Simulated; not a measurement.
**Nb2InSe: a closer look at a trial structure**

This session takes a relaxed cell of Nb2InSe and sets out to compute bands, density of states and charges, tighten the relaxation, compute its phonons and see how the gap depends on the level of theory.

Method: DFT PBE, scalar-relativistic, plane waves, PAW, unless a step names another level.

1 further run of the same task is left out (set aside as unsound or not needed). Runs told in other sessions of the task aren't counted.

### 1 The structure to begin with

The structure is hexagonal, space group P-6m2 (No. 187). The conventional cell has a = 3.222 Å, b = 3.222 Å, c = 8.468 Å, α = 90.00°, β = 90.00°, γ = 120.00°. Nb (site symmetry 3m) has 3 Se at 2.63 Å and 3 In at 3.02 Å in its first shell of neighbours. In (site symmetry -6m2) has 6 Nb at 3.02 Å and 6 In at 3.22 Å in its first shell of neighbours. Around Se (site symmetry -6m2) lie 6 Nb at 2.63 Å.

As a file:

```
CELL_PARAMETERS angstrom
3.22210 0.00000 0.00000
-1.61105 2.79042 0.00000
0.00000 0.00000 8.46809
ATOMIC_POSITIONS crystal
Nb 0.66667 0.33333 0.71917
Nb 0.66667 0.33333 0.28083
In 0.00000 0.00000 0.00000
Se 0.33333 0.66667 0.50000
```

The cell was relaxed beforehand at this level, from a database cell with other species swapped in; it is a trial structure. At a tolerance of 0.05 Å it has space group P-6m2 (No. 187); it has 19.03 Å³/atom, an uncorrected energy of -0.27 eV/atom over the elements.

### 2 Bands, states and charges

File input.yaml:

```yaml
crystal:
  lattice:
    - [3.2221014086, 0.0, 0.0]
    - [-1.6110507043, 2.7904216734, 0.0]
    - [0.0, 0.0, 8.4680939954]
  atoms:
    - { symbol: Nb, position: [0.6666666667, 0.3333333333, 0.7191699779] }
    - { symbol: Nb, position: [0.6666666667, 0.3333333333, 0.2808300221] }
    - { symbol: In, position: [0.0, 0.0, 0.0] }
    - { symbol: Se, position: [0.3333333333, 0.6666666667, 0.5] }
basis:
  ecutwfc: 420
kpoints:
  mp_grid: { grid: [18, 18, 6] }
  band_path:
    path:
      - [[0.0, 0.0, 0.0], [0.5, 0.0, 0.0], [0.33333333, 0.33333333, 0.0], [0.0, 0.0, 0.0], [0.0, 0.0, 0.5], [0.5, 0.0, 0.5], [0.33333333, 0.33333333, 0.5], [0.0, 0.0, 0.5]]
      - [[0.5, 0.0, 0.5], [0.5, 0.0, 0.0]]
      - [[0.33333333, 0.33333333, 0.5], [0.33333333, 0.33333333, 0.0]]
    npoints: 14
hamiltonian:
  xc: pbe
scf:
  occupations: { method: gaussian, width: 0.1 }
  n_extra_bands: 10
output:
  forces: true
  stress: true
  eigenvalues: true
  populations: true
  dos: { projected: true, de: 0.02, nscf_kmesh: { grid: [22, 22, 8] } }
  bader: true
  write_density: true
  write_potential: true
  elf: true
  volumetric_format: npy
```

On the command line:

```console
$ dft run input.yaml --threads 1 --pin off --max-ram 2560MiB --backend cpu --events-out ev --progress --plain --runs-dir out
```

Standard output:

```text
Warning: RAYON_NUM_THREADS=1 ignored (pool sized by the plan → 1); use --threads N
scf.n_extra_bands = 10 over 28 filled bands (N_el = 55.0): the run solves 38 bands
Engine: dft, aarch64-unknown-linux-gnu
Pseudopotentials: kind: paw
Pseudopotential: Nb, paw, valence charge 13, recommended cutoff 420 eV (normal), Nb.paw
Pseudopotential: In, paw, valence charge 13, recommended cutoff 420 eV (normal), In.paw
Pseudopotential: Se, paw, valence charge 16, recommended cutoff 420 eV (normal), Se.paw
Functional definition: PBE
  parameter kappa = 0.804
  parameter beta = 0.06672455060314922
  exchange = pbe_x(kappa = kappa, mu = beta*pi^2/3)
  correlation = pbe_c(beta = beta)
Crystal: 4 atoms, lattice volume = 76.137 Å³
Basis set: ecut = 420 eV, 1505 PW (Γ), exchange–correlation on 48×48×120 points (8 copies of the dense FFT grid, shifted against one another)
Bands: 38, of which v1, the nominal top of the filled ones, is band 28 counted from 1 (27 counted from 0)
Symmetry: 12 space group operations
Space group: P-6m2 (ITA 187), of the structure as read, at distance tolerance 4.2e-5 Å
k-points: 148 of 1944 (time reversal used)
Non-local potential: Nb, projectors of the file, l = 0: 3, l = 1: 2, l = 2: 2, l = 3: 1
Non-local potential: In, projectors of the file, l = 0: 2, l = 1: 2, l = 2: 2, l = 3: 2
Non-local potential: Se, projectors of the file, l = 0: 2, l = 1: 2, l = 2: 3, l = 3: 1
PAW form: soft (Blöchl's): semilocal exchange-correlation on the pseudo side does not see the compensation charge
PAW one-centre angular grid: Nb, 590 points (default); XC on 64 Gauss nodes
PAW one-centre angular grid: In, 590 points (default); XC on 64 Gauss nodes
PAW one-centre angular grid: Se, 590 points (default); XC on 64 Gauss nodes
Initial density: superposition of atomic densities (neutral atoms: chi_scale 0, normalization atom), corrected by the library's trained network
Initial wavefunctions: pseudopotential atomic-orbital guess
Functional: x = pbe(κ = 0.804, μ = 0.2195149727645171), c = pbe(β = 0.06672455060314922)
SCF iter   1: F=—  HF=-20172.588607 eV  |F-HF|=—  |Δ(HF+E_count)|=         —  Δρ=4.59e-3  dr2=1.73e-2  ethr=1.77e-3  ⟨swp⟩=6.0  Hψ=24692  notcnv=0  defer=5
preconditioner: auto → Kerker (q_TF=auto, 2.584 Å⁻¹)  [metal: Δε(μ)=0.003 eV  Ē_g=11.509 eV  σ=0.100 eV  W_gap=0.02  n_scr=24 (ndim 8)  ℏωp=22.9 eV  f_vac=0.000  D(μ)=2.79/eV (n_scr^D=24)]
SCF iter   2: F=—  HF=-20172.586870 eV  |F-HF|=—  |Δ(HF+E_count)|=   1.74e-3  Δρ=2.70e-3  dr2=6.48e-3  ethr=3.15e-5  ⟨swp⟩=1.0  Hψ=6827  notcnv=0  defer=12
SCF iter   3: F=—  HF=-20172.586011 eV  |F-HF|=—  |Δ(HF+E_count)|=   8.58e-4  Δρ=4.28e-4  dr2=2.92e-4  ethr=1.18e-5  ⟨swp⟩=2.1  Hψ=6543  notcnv=0  defer=12
SCF iter   4: F=—  HF=-20172.585902 eV  |F-HF|=—  |Δ(HF+E_count)|=   1.09e-4  Δρ=2.05e-4  dr2=5.37e-5  ethr=5.31e-7  ⟨swp⟩=2.0  Hψ=8554  notcnv=0  defer=12
SCF iter   5: F=—  HF=-20172.585878 eV  |F-HF|=—  |Δ(HF+E_count)|=   2.38e-5  Δρ=7.63e-5  dr2=1.27e-5  ethr=9.76e-8  ⟨swp⟩=2.0  Hψ=8554  notcnv=0  defer=12
SCF iter   6: F=—  HF=-20172.585876 eV  |F-HF|=—  |Δ(HF+E_count)|=   1.99e-6  Δρ=1.94e-5  dr2=1.64e-6  ethr=2.30e-8  ⟨swp⟩=2.0  Hψ=5913  notcnv=0  defer=12
SCF iter   7: F=—  HF=-20172.585876 eV  |F-HF|=—  |Δ(HF+E_count)|=   1.88e-7  Δρ=5.98e-6  dr2=1.73e-7  ethr=2.98e-9  ⟨swp⟩=2.0  Hψ=5828  notcnv=0  defer=12
SCF iter   8: F=-20172.585876 eV  HF=-20172.585876 eV  |F-HF|=1.12e-8  |Δ(HF+E_count)|=   2.27e-8  Δρ=1.85e-6  dr2=1.33e-8  ethr=1.82e-10  ⟨swp⟩=11.3  Hψ=31938  notcnv=0
SCF 1 converged in 8 iterations: F = -20172.585876 eV  dr2 = 1.33e-8
NSCF: frozen V_eff on 129 k-points
NSCF: frozen V_eff on 260 k-points
SCF converged after 8 iterations
Free energy (F): -20172.585876 eV
Harris-Foulkes:  -20172.585876 eV  (|F-HF|=1.12e-8)
Internal energy: -20172.572232 eV  (E = F + TS)
E sigma→0 (E₀):  -20172.579054 eV
Entropy (-TS):   -0.013644 eV (-3.411 meV/atom)
Fermi energy:    15.740567 eV
--- Per-component energies (eV) ---
  E_band       = -452.007132
  E_kinetic    = 1150.838589
  E_local      = -4881.043932  (includes V_loc(G=0)·N_el)
  E_nonlocal   = 11.309088
  E_hartree    = 2095.393397
  E_xc         = -671.620571
  E_vxc        = -625.065326  (∫ρ·V_xc dr)
  E_paw        = -12212.893039  (= ΣΔE_a)
  E_vpaw       = -298.828762  (= ΣTr[D̂ρ^β])
  E_aug_tail   = -0.000566  (compensation charges beyond the density's cutoff)
  E_ewald      = -5664.555197
  E_smearing   = -0.013644  (= −TS)
  E_closure    = 0.000000  (closes the sum)
  Σ components = -20172.585876   (vs F -20172.585876, Δ=0.00e0)
--- Forces (eV/Å), atoms counted from 1 ---
  atom   1  Nb    -0.00000000     0.00000000     0.00052332
  atom   2  Nb    -0.00000000     0.00000000    -0.00052332
  atom   3  In    -0.00000000    -0.00000000     0.00000000
  atom   4  Se    -0.00000000     0.00000000     0.00000000
  max |Σ_I F_I| component: 1.30e-16 eV/Å
--- Stress (GPa, compression-positive) ---
       -0.023746       0.000000       0.000000
        0.000000      -0.023746       0.000000
        0.000000       0.000000      -0.013834
  P = ⅓ Tr σ = -0.0204 GPa (-0.204 kbar)
--- Band table (eV; the first three rows and the last of 148) ---
  k-point 0: bands = ["-39.5560", "-39.5528", "-33.2955", "-33.2955", "-33.2921", "-33.2921", "-33.2900", "-15.8576", "-15.7735", "-15.3402", "-15.3402", "-15.3355", "-15.3355", "-0.1052", "1.3350", "1.3364", "1.3364", "1.6052", "1.6052", "7.2438", "8.6200", "12.5523", "13.4138", "13.4138", "13.5327", "15.0076", "15.4727", "15.4727", "16.1442", "16.1442", "17.1334", "17.1334", "18.5719", "18.5719", "19.6256", "22.9347", "24.8917", "25.7518"]
  k-point 1: bands = ["-39.5559", "-39.5528", "-33.2955", "-33.2955", "-33.2921", "-33.2921", "-33.2900", "-15.8565", "-15.7747", "-15.3402", "-15.3402", "-15.3355", "-15.3355", "-0.1032", "1.3344", "1.3364", "1.3364", "1.6052", "1.6052", "7.1417", "8.8211", "12.2727", "13.4206", "13.4206", "13.6938", "14.9698", "15.4546", "15.4546", "16.1425", "16.1425", "17.1230", "17.1230", "18.6121", "18.6121", "19.8786", "22.7712", "24.8428", "25.7085"]
  k-point 2: bands = ["-39.5559", "-39.5529", "-33.2955", "-33.2955", "-33.2921", "-33.2921", "-33.2900", "-15.8541", "-15.7771", "-15.3402", "-15.3402", "-15.3355", "-15.3355", "-0.0993", "1.3333", "1.3365", "1.3365", "1.6052", "1.6052", "6.9824", "9.2221", "11.7813", "13.4343", "13.4343", "13.9116", "14.8920", "15.4185", "15.4185", "16.1390", "16.1390", "17.1043", "17.1043", "18.6906", "18.6906", "20.5467", "22.2555", "24.6630", "25.6333"]
  k-point 147: bands = ["-39.4984", "-39.4964", "-33.2972", "-33.2961", "-33.2888", "-33.2886", "-33.2871", "-15.7406", "-15.6876", "-15.6767", "-15.6618", "-15.6545", "-15.6447", "1.4099", "1.4316", "1.4658", "1.4881", "1.6135", "1.7474", "9.1320", "9.5492", "10.2454", "12.1066", "13.4005", "13.9323", "13.9956", "14.7141", "14.8556", "17.3172", "17.4638", "17.7557", "17.8138", "17.9706", "18.6769", "20.9175", "21.4731", "21.8376", "22.6829"]
--- Löwdin populations: 4 sites ---
  site symbol       q [e]
     0     Nb     12.8638
     1     Nb     12.8638
     2     In     13.2020
     3     Se     15.8702
  spilling = 0.003638 (of n_electrons = 55.000000)
--- Bader charges: 4 sites ---
  site symbol  charge [e]  shift [e]
     0     Nb      0.6730     0.0006
     1     Nb      0.6730     0.0006
     2     In     -0.3573     0.0000
     3     Se     -0.9887     0.0012
  estimated error of the sums over rays = 5.1e-4 e
```

Run time: 4 min. Hardware: 1 thread of Arm Neoverse N1, shared host; peak memory 0.72 GiB.

Site by site:

| atom | Löwdin electrons | Bader charge (e) | Bader volume (Å³) |
| --- | --- | --- | --- |
| Nb1 | 12.86 | +0.67 | 17.5 |
| Nb2 | 12.86 | +0.67 | 17.5 |
| In3 | 13.20 | -0.36 | 22.3 |
| Se4 | 15.87 | -0.99 | 18.8 |

The Löwdin counts miss 0.20 of the 55 electrons, which the atomic orbitals do not span, so they are no charges.

From bands.tsv, the levels nearest the Fermi level at the path's corners, in eV from the Fermi level:

| point | band 25 | band 26 | band 27 | band 28 | band 29 | band 30 | band 31 | band 32 |
| --- | --- | --- | --- | --- | --- | --- | --- | --- |
| Γ | -2.21 | -0.73 | -0.27 | -0.27 | 0.40 | 0.40 | 1.39 | 1.39 |
| M | -2.49 | -2.36 | -1.16 | 0.65 | 0.78 | 2.34 | 2.53 | 3.10 |
| K | -1.79 | -1.33 | -1.03 | -0.71 | 0.87 | 0.90 | 0.99 | 2.81 |
| Γ | -2.21 | -0.73 | -0.27 | -0.27 | 0.40 | 0.40 | 1.39 | 1.39 |
| A | -1.74 | -0.89 | -0.34 | -0.34 | 0.40 | 0.40 | 1.35 | 1.35 |
| L | -2.66 | -1.81 | -1.55 | 0.30 | 1.30 | 2.16 | 2.90 | 3.09 |
| H | -1.81 | -1.75 | -1.03 | -0.89 | 1.58 | 1.72 | 2.02 | 2.07 |
| A | -1.74 | -0.89 | -0.34 | -0.34 | 0.40 | 0.40 | 1.35 | 1.35 |
| L | -2.66 | -1.81 | -1.55 | 0.30 | 1.30 | 2.16 | 2.90 | 3.09 |
| M | -2.49 | -2.36 | -1.16 | 0.65 | 0.78 | 2.34 | 2.53 | 3.10 |
| H | -1.81 | -1.75 | -1.03 | -0.89 | 1.58 | 1.72 | 2.02 | 2.07 |
| K | -1.79 | -1.33 | -1.03 | -0.71 | 0.87 | 0.90 | 0.99 | 2.81 |

States per cell in windows of 1 eV, from dos.tsv and pdos.tsv (zero at the Fermi level):

```csv
from,to,total,Nb 5s,Nb 4d,In 5s,In 5p,Se 4p
-8,-7,0.98,0.10,0.16,0.17,0.12,0.40
-7,-6,1.50,0.15,0.29,0.12,0.11,0.76
-6,-5,2.53,0.10,0.72,0.19,0.15,1.29
-5,-4,1.13,0.03,0.29,0.21,0.12,0.43
-4,-3,1.57,0.06,0.56,0.11,0.17,0.62
-3,-2,2.92,0.17,1.70,0.07,0.52,0.37
-2,-1,4.03,0.10,2.95,0.05,0.64,0.15
-1,0,2.10,0.03,1.83,0.02,0.11,0.06
0,1,3.30,0.06,2.91,0.02,0.12,0.09
1,2,3.32,0.06,2.63,0.09,0.19,0.17
2,3,3.41,0.08,2.35,0.12,0.31,0.33
3,4,3.19,0.13,1.73,0.24,0.43,0.47
4,5,1.68,0.23,0.50,0.19,0.33,0.17
```

The solved bands begin to run out at 5.7 eV, so nothing above is shown.

Below -8 eV lie 38 or so more states.

Density in a lattice plane of the grid's cell (edges 3.22 and 8.47 Å, at 0.333 of the third edge), which holds Nb.

Values in e/Å³, 12 rows by 6 columns:
```
0.24 0.30 0.23 0.17 0.16 0.17
0.19 0.17 0.19 0.39 0.74 0.39
0.40 0.20 0.43 3.33 5.00 3.36
0.34 0.21 0.36 2.44 4.59 2.45
0.32 0.38 0.33 0.29 0.34 0.29
0.45 0.62 0.46 0.24 0.17 0.23
0.32 0.38 0.33 0.29 0.34 0.29
0.34 0.21 0.36 2.44 4.59 2.45
0.40 0.20 0.43 3.33 5.00 3.36
0.19 0.17 0.19 0.39 0.74 0.39
0.24 0.30 0.23 0.17 0.16 0.17
0.41 0.71 0.38 0.18 0.15 0.19
```
Columns run along the first of these edges and rows up along the second, over one cell in 6 and 12 even steps from the bottom left corner. Atoms in the plane (fractional): Nb at (0.67, 0.72), Nb at (0.67, 0.28).

ELF in the same plane.

Ten even steps from ' ' (0.14) to '@' (0.78):
```
..........--====--::
::::::::::::::::::::
::====--..  ....    
  --==....++%%@@**::
..::--..++@@##++@@##
....::  ++@@++--%%##
  ::::  ..**@@@@%%--
--****==..  ..::    
##%%%%##++::    ..==
%%%%%%%%**--..  ::++
##%%%%##++::    ..==
--****==..  ..::    
  ::::  ..**@@@@%%--
....::  ++@@++--%%##
..::--..++@@##++@@##
  --==....++%%@@**::
::====--..  ....    
::::::::::::::::::::
..........--====--::
..........::--==--..
```
Columns run along the first of these edges and rows up along the second, over one cell in 10 and 20 even steps from the bottom left corner. Atoms in the plane (fractional): Nb at (0.67, 0.72), Nb at (0.67, 0.28).

Both are smooth fields of the valence electrons: close to the nuclei they are not physical.

Maxima of ELF outside the ion cores: 0.79 in the shell around Se, 0.8 Å from Se; 0.58 between the atoms, 1.8 Å from In.

### 3 Relaxing to 0.001 eV/Å, on the response runs' mesh and smearing

File input.yaml:

```yaml
crystal:
  lattice:
    - [3.2221014086, 0.0, 0.0]
    - [-1.6110507043, 2.7904216734, 0.0]
    - [0.0, 0.0, 8.4680939954]
  atoms:
    - { symbol: Nb, position: [0.6666666667, 0.3333333333, 0.7191699779] }
    - { symbol: Nb, position: [0.6666666667, 0.3333333333, 0.2808300221] }
    - { symbol: In, position: [0.0, 0.0, 0.0] }
    - { symbol: Se, position: [0.3333333333, 0.6666666667, 0.5] }
basis:
  ecutwfc: 420
kpoints:
  mp_grid: { grid: [18, 18, 6] }
hamiltonian:
  xc: pbe
scf:
  occupations: { method: fermi_dirac, width: 0.15 }
output:
  forces: true
  stress: true
  eigenvalues: true
  write_density: true
  write_potential: true
  elf: true
  volumetric_format: npy
relax:
  adjacent_minimum: "off"
  f_tol: 0.001
  max_steps: 60
  cell: { stress_tol: 0.01 }
```

On the command line:

```console
$ dft run input.yaml --threads 1 --pin off --max-ram 2560MiB --backend cpu --events-out ev --progress --plain --runs-dir out
```

Standard output, cut to the lines that bear on the results:

```text
Warning: RAYON_NUM_THREADS=1 ignored (pool sized by the plan → 1); use --threads N
band count auto-derived: 34 (N_el = 55.0; filled up to band 28; 33 by the electrons, moments and atoms)
[...]
[... 5 set-up lines as earlier in the session ...]
[...]
Crystal: 4 atoms, lattice volume = 76.137 Å³
Basis set: ecut = 420 eV, 1505 PW (Γ), exchange–correlation on 48×48×120 points (8 copies of the dense FFT grid, shifted against one another)
Bands: 34, of which v1, the nominal top of the filled ones, is band 28 counted from 1 (27 counted from 0)
[... 1 set-up line as earlier in the session ...]
[...]
  atom   4  Se     0.00000000    -0.00000000     0.00000000
[...]
--- Stress (GPa, compression-positive) ---
       -0.000928       0.000000      -0.000000
       -0.000000      -0.000928      -0.000000
       -0.000000      -0.000000       0.000465
  P = ⅓ Tr σ = -0.0005 GPa (-0.005 kbar)
--- Band table (eV; the first three rows and the last of 148) ---
[...]
--- Relaxed structure (6 steps of the walk, 5 accepted, 1 SCFs on fresh bases) ---
  F+E_penalty+E_count = -20172.67380446 eV   max|allowed force component| = 1.274e-4 eV/Å   (the final SCF, on the basis selected at the relaxed cell)
  cell:  # Å, volume = 76.3470 Å³
    - [3.2308727534583186, -7.808725947771634e-34, 0.0]
    - [-1.6154363767291593, 2.7980178808898812, 0.0]
    - [0.0, 0.0, 8.445422804572635]
  atoms:
    - { symbol: Nb, position: [0.6666666666666665, 0.33333333333333326, 0.7188394755399854] }
    - { symbol: Nb, position: [0.6666666666666665, 0.33333333333333326, 0.28116052446001455] }
    - { symbol: In, position: [1.734723475815247e-17, -9.251858538489118e-17, 0.0] }
    - { symbol: Se, position: [0.3333333333333333, 0.6666666666666665, 0.5] }
```

It took 8.5 min on 1 thread of Arm Neoverse N1, shared host; peak memory 0.58 GiB.

Step by step:

```csv
step,E - E(step 1) (eV/cell),largest force component (eV/Å),pressure (GPa),volume (Å³)
1,0.0000,0.0278,0.24,76.14
2,0.0007,0.0253,-0.70,76.81
3,-0.0006,0.0183,0.02,76.35
4,-0.0006,0.0070,-0.07,76.38
5,-0.0006,0.0003,-0.01,76.35
6,-0.0006,0.0001,0.00,76.35
7,-0.0007,0.0001,0.00,76.35
```

Step 1 is the start. Step 7 repeats the geometry before it on a plane-wave basis chosen anew for that cell, so its energy need not be comparable with the rows above. Step 2 was tried and not accepted.

|  | before | after | change |
| --- | --- | --- | --- |
| a (Å) | 3.222 | 3.231 | +0.3 % |
| b (Å) | 3.222 | 3.231 | +0.3 % |
| c (Å) | 8.468 | 8.445 | -0.3 % |
| volume (Å³/atom) | 19.03 | 19.09 | +0.3 % |
| shortest distance (Å) | 2.628 | 2.626 | -0.1 % |
| space group (0.01 Å) | P-6m2 | P-6m2 | same |

The run keeps the 12 symmetry operations of the start, so it could not have lowered the symmetry.

Density in a lattice plane of the grid's cell (edges 3.23 and 8.45 Å, at 0.333 of the third edge), which holds Nb.

Ten even steps from '0' (0.15 e/Å³) to '9' (5.09 e/Å³):
```
0000000000
0000000000
0000000000
0000024420
0000169973
0000279983
0000036641
0000000000
0000000000
0000000000
0000000000
0000000000
0000036641
0000279983
0000169973
0000024420
0000000000
0000000000
0000000000
0010000000
```
Columns run along the first of these edges and rows up along the second, over one cell in 10 and 20 even steps from the bottom left corner. Atoms in the plane (fractional): Nb at (0.67, 0.72), Nb at (0.67, 0.28).

ELF in the same plane.

Ten even steps from '0' (0.14) to '9' (0.78):
```
1111134432
2222222222
2443101100
0341158962
1231597597
1120595387
0220179983
3664102200
7887520014
8888631025
7887520014
3664102200
0220179983
1120595387
1231597597
0341158962
2443101100
2222222222
1111134432
1111123431
```
Columns run along the first of these edges and rows up along the second, over one cell in 10 and 20 even steps from the bottom left corner. Atoms in the plane (fractional): Nb at (0.67, 0.72), Nb at (0.67, 0.28).

Both are smooth fields of the valence electrons: close to the nuclei they are not physical.

Outside the cores ELF peaks at 0.79 in the shell around Se, 0.8 Å from Se; 0.58 between the atoms, 1.8 Å from In.

### 4 Changed: xc pbesol, lower_state_search light, n_extra_bands 32, ecutwfc left out

File input.yaml:

```yaml
crystal:
  lattice:
    - [3.2308727535, 0.0, 0.0]
    - [-1.6154363767, 2.7980178809, 0.0]
    - [0.0, 0.0, 8.4454228046]
  atoms:
    - { symbol: Nb, position: [0.6666666667, 0.3333333333, 0.7188394755] }
    - { symbol: Nb, position: [0.6666666667, 0.3333333333, 0.2811605245] }
    - { symbol: In, position: [0.0, 0.0, 0.0] }
    - { symbol: Se, position: [0.3333333333, 0.6666666667, 0.5] }
kpoints:
  mp_grid: { grid: [18, 18, 6] }
hamiltonian:
  xc: pbesol
scf:
  occupations: { method: fermi_dirac, width: 0.15 }
  lower_state_search: light
  n_extra_bands: 32
output:
  forces: true
  eigenvalues: true
  stress: true
```

On the command line:

```console
$ dft run input.yaml --threads 1 --pin off --max-ram 2560MiB --backend cpu --events-out ev --progress --plain --runs-dir out
```

Standard output, cut to the lines that bear on the results:

```text
Warning: RAYON_NUM_THREADS=1 ignored (pool sized by the plan → 1); use --threads N
scf.n_extra_bands = 32 over 28 filled bands (N_el = 55.0): the run solves 60 bands
[...]
[... 4 set-up lines as earlier in the session ...]
Functional definition: PBEsol
[...]
Crystal: 4 atoms, lattice volume = 76.347 Å³
Basis set: ecut = 420 eV, 1505 PW (Γ), exchange–correlation on 48×48×120 points (8 copies of the dense FFT grid, shifted against one another)
Bands: 60, of which v1, the nominal top of the filled ones, is band 28 counted from 1 (27 counted from 0)
[... 2 set-up lines as earlier in the session ...]
[...]
SCF iter   1: F=—  HF=-19941.963494 eV  |F-HF|=—  |Δ(HF+E_count)|=         —  Δρ=5.73e-3  dr2=3.44e-2  ethr=1.77e-3  ⟨swp⟩=5.1  Hψ=38176  notcnv=0  defer=2498
[...]
SCF iter   7: F=-19941.955570 eV  HF=-19941.955570 eV  |F-HF|=9.45e-9  |Δ(HF+E_count)|=   5.43e-8  Δρ=3.85e-6  dr2=1.60e-8  ethr=1.82e-10  ⟨swp⟩=13.9  Hψ=50775  notcnv=0
[...]
SCF converged after 7 iterations
Free energy (F): -19941.955570 eV
[...]
E sigma→0 (E₀):  -19941.860005 eV
Entropy (-TS):   -0.191130 eV (-47.782 meV/atom)
Fermi energy:    15.512901 eV
[...]
--- Forces (eV/Å), atoms counted from 1 ---
  atom   1  Nb     0.00000000     0.00000000    -0.11920806
  atom   2  Nb     0.00000000     0.00000000     0.11920806
  atom   3  In     0.00000000    -0.00000000     0.00000000
  atom   4  Se     0.00000000     0.00000000    -0.00000000
[...]
--- Stress (GPa, compression-positive) ---
       -5.029436       0.000000       0.000000
        0.000000      -5.029436       0.000000
        0.000000       0.000000      -5.775792
  P = ⅓ Tr σ = -5.2782 GPa (-52.782 kbar)
--- Band table (eV; the first three rows and the last of 148) ---
[...]
```

Wall time 94 s (1 thread of Arm Neoverse N1, shared host); peak memory 0.75 GiB.

| run | ending | energy change | pressure (GPa) | gap (eV) | force (eV/Å) | cycles | time |
| --- | --- | --- | --- | --- | --- | --- | --- |
| step 3 | converged | - | 0.0 | 0.00 | 0.00 | 52 | 8.5 min |
| variant | converged | not comparable | -5.3 | 0.00 | 0.12 | 7 | 94 s |

After a change of functional the difference of the totals has no physical meaning; the pressure goes from 0.0 to -5.3 GPa and the largest force goes from 0.00 to 0.12 eV/Å. 

[end of part 1 of 2]
